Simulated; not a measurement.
# Ta3As: one candidate structure

Where does Ta3As go from the start given, structure listed in a database for this formula (P4_2/n, No. 86)?

Program: an electronic-structure code. Level of theory: DFT r2SCAN, scalar-relativistic, plane waves, PAW. These are calculated values, not measurements.

### 1 The structure to begin with

The structure is tetragonal, space group P4_2/n (No. 86). Conventional cell: a = 10.324 Å, b = 10.324 Å, c = 5.153 Å, α = 90.00°, β = 90.00°, γ = 90.00°. Ta (site symmetry 1) is surrounded by 2 As at 2.62 to 2.64 Å and 12 Ta at 2.66 to 3.24 Å. Around Ta (site symmetry 1) lie 4 As at 2.61 to 2.66 Å and 2 Ta at 2.88 to 2.91 Å. Ta (site symmetry 1) has 3 As at 2.61 to 3.09 Å and 10 Ta at 2.88 to 3.27 Å as nearest neighbours. As (site symmetry 1) has 8 Ta at 2.61 to 2.66 Å as nearest neighbours.

As a file:

```xyz
32
Lattice="10.3244 0.0000 0.0000 0.0000 10.3244 0.0000 0.0000 0.0000 5.1530" Properties=species:S:1:pos:R:3 pbc="T T T"
Ta    6.0685    9.3541    0.0843
Ta    4.2559    0.9703    0.0843
Ta    4.1919    9.4181    2.6608
Ta    6.1325    0.9063    2.6608
Ta    9.4181    6.1325    2.4922
Ta    0.9063    4.1919    2.4922
Ta    0.9703    6.0685    5.0687
Ta    9.3541    4.2559    5.0687
Ta    0.0781    8.7837    3.8002
Ta   10.2463    1.5407    3.8002
Ta    3.6215    5.0841    1.2237
Ta    6.7028    5.2403    1.2237
Ta    5.0841    6.7028    3.9293
Ta    5.2403    3.6215    3.9293
Ta    1.5407    0.0781    1.3528
Ta    8.7837   10.2463    1.3528
Ta    2.0156    3.0059    5.1182
Ta    8.3088    7.3185    5.1182
Ta    8.1681    3.1466    2.5417
Ta    2.1563    7.1778    2.5417
Ta    3.1466    2.1563    2.6113
Ta    7.1778    8.1681    2.6113
Ta    7.3185    2.0156    0.0348
Ta    3.0059    8.3088    0.0348
As    0.1526    8.1936    1.2174
As   10.1718    2.1308    1.2174
As    3.0314    5.0096    3.7939
As    7.2930    5.3147    3.7939
As    5.0096    7.2930    1.3591
As    5.3147    3.0314    1.3591
As    2.1308    0.1526    3.9356
As    8.1936   10.1718    3.9356
```

### 2 Quick check of gap, pressure and forces

input.yaml reads:

```yaml
crystal:
  lattice:
    - [10.32439076, 0.0, 0.0]
    - [0.0, 10.32439076, 0.0]
    - [0.0, 0.0, 5.15299784]
  atoms:
    - { symbol: Ta, position: [0.58778206, 0.90601481, 0.01636216] }
    - { symbol: Ta, position: [0.41221794, 0.09398519, 0.01636216] }
    - { symbol: Ta, position: [0.40601481, 0.91221794, 0.51636216] }
    - { symbol: Ta, position: [0.59398519, 0.08778206, 0.51636216] }
    - { symbol: Ta, position: [0.91221794, 0.59398519, 0.48363784] }
    - { symbol: Ta, position: [0.08778206, 0.40601481, 0.48363784] }
    - { symbol: Ta, position: [0.09398519, 0.58778206, 0.98363784] }
    - { symbol: Ta, position: [0.90601481, 0.41221794, 0.98363784] }
    - { symbol: Ta, position: [0.00756766, 0.85077547, 0.73746644] }
    - { symbol: Ta, position: [0.99243234, 0.14922453, 0.73746644] }
    - { symbol: Ta, position: [0.35077547, 0.49243234, 0.23746644] }
    - { symbol: Ta, position: [0.64922453, 0.50756766, 0.23746644] }
    - { symbol: Ta, position: [0.49243234, 0.64922453, 0.76253356] }
    - { symbol: Ta, position: [0.50756766, 0.35077547, 0.76253356] }
    - { symbol: Ta, position: [0.14922453, 0.00756766, 0.26253356] }
    - { symbol: Ta, position: [0.85077547, 0.99243234, 0.26253356] }
    - { symbol: Ta, position: [0.19522306, 0.29114451, 0.99325355] }
    - { symbol: Ta, position: [0.80477694, 0.70885549, 0.99325355] }
    - { symbol: Ta, position: [0.79114451, 0.30477694, 0.49325355] }
    - { symbol: Ta, position: [0.20885549, 0.69522306, 0.49325355] }
    - { symbol: Ta, position: [0.30477694, 0.20885549, 0.50674645] }
    - { symbol: Ta, position: [0.69522306, 0.79114451, 0.50674645] }
    - { symbol: Ta, position: [0.70885549, 0.19522306, 0.00674645] }
    - { symbol: Ta, position: [0.29114451, 0.80477694, 0.00674645] }
    - { symbol: As, position: [0.01477575, 0.7936131, 0.23625692] }
    - { symbol: As, position: [0.98522425, 0.2063869, 0.23625692] }
    - { symbol: As, position: [0.2936131, 0.48522425, 0.73625692] }
    - { symbol: As, position: [0.7063869, 0.51477575, 0.73625692] }
    - { symbol: As, position: [0.48522425, 0.7063869, 0.26374308] }
    - { symbol: As, position: [0.51477575, 0.2936131, 0.26374308] }
    - { symbol: As, position: [0.2063869, 0.01477575, 0.76374308] }
    - { symbol: As, position: [0.7936131, 0.98522425, 0.76374308] }
basis:
  ecutwfc: 500
kpoints:
  mp_grid: { grid: [2, 2, 4] }
hamiltonian:
  xc: r2scan
scf:
  occupations: { method: gaussian, width: 0.1 }
  lower_state_search: "off"
output:
  forces: true
  stress: true
  eigenvalues: true
```

Command:

```
$ dft run input.yaml --threads 4 --pin off --max-ram 10240MiB --backend cpu --events-out ev --progress --plain --runs-dir out
```

What it wrote, shortened:

```text
Warning: RAYON_NUM_THREADS=4 ignored (pool sized by the plan → 4); use --threads N
[...]
Pseudopotentials: kind: paw
Pseudopotential: Ta, paw, valence charge 13, recommended cutoff 500 eV (meta_gga), Ta.paw
Pseudopotential: As, paw, valence charge 15, recommended cutoff 500 eV (meta_gga), As.paw
Functional definition: r2SCAN
[...]
Crystal: 32 atoms, lattice volume = 549.274 Å³
Basis set: ecut = 500 eV, 13983 PW (Γ), exchange–correlation on 320×320×160 points (64 copies of the dense FFT grid, shifted against one another)
Bands: 260, of which v1, the nominal top of the filled ones, is band 216 counted from 1 (215 counted from 0)
Symmetry: 8 space group operations
Space group: P42/n (ITA 86), of the structure as read, at distance tolerance 8.2e-5 Å
k-points: 9 of 16
[...]
SCF iter   1: F=-277593.059398 eV  HF=-277592.611042 eV  |F-HF|=4.48e-1  |Δ(HF+E_count)|=         —  Δρ=7.69e-3  dr2=2.16e-1  dr2_τ=4.80e-1  ethr=1.77e-3  ⟨swp⟩=6.0  Hψ=8598  notcnv=0  defer=6
[...]
SCF iter   9: F=-277593.149027 eV  HF=-277593.149027 eV  |F-HF|=4.19e-9  |Δ(HF+E_count)|=   1.43e-8  Δρ=1.48e-6  dr2=1.61e-8  dr2_τ=1.35e-9  ethr=2.31e-11  ⟨swp⟩=11.0  Hψ=9279  notcnv=0
[...]
SCF converged after 9 iterations
Free energy (F): -277593.149027 eV
[...]
E sigma→0 (E₀):  -277593.111621 eV
Entropy (-TS):   -0.074813 eV (-2.338 meV/atom)
Fermi energy:    18.852660 eV
[...]
--- Forces (eV/Å), atoms counted from 1 ---
  atom   1  Ta     0.00249421    -0.01096333    -0.03975859
  atom   2  Ta    -0.00249421     0.01096333    -0.03975859
  atom   3  Ta    -0.01096333    -0.00249421    -0.03975859
  atom   4  Ta     0.01096333     0.00249421    -0.03975859
  atom   5  Ta    -0.00249421     0.01096333     0.03975859
  atom   6  Ta     0.00249421    -0.01096333     0.03975859
  atom   7  Ta     0.01096333     0.00249421     0.03975859
  atom   8  Ta    -0.01096333    -0.00249421     0.03975859
[...]
--- Stress (GPa, compression-positive) ---
       -0.736911       0.000000       0.000000
       -0.000000      -0.736911       0.000000
        0.000000       0.000000      -0.276508
  P = ⅓ Tr σ = -0.5834 GPa (-5.834 kbar)
--- Band table (eV; the first three rows and the last of 9) ---
[...]
```

Wall time 28 s (4 threads of Intel Xeon 6975P-C (Granite Rapids), shared host); peak memory 4.8 GiB.

Read-out: pressure -0.6 GPa, largest force 0.11 eV/Å, gap on this mesh none (metal). By this gap the next run takes a mesh of 4×4×8.

(Continued in part 2 of 2.)
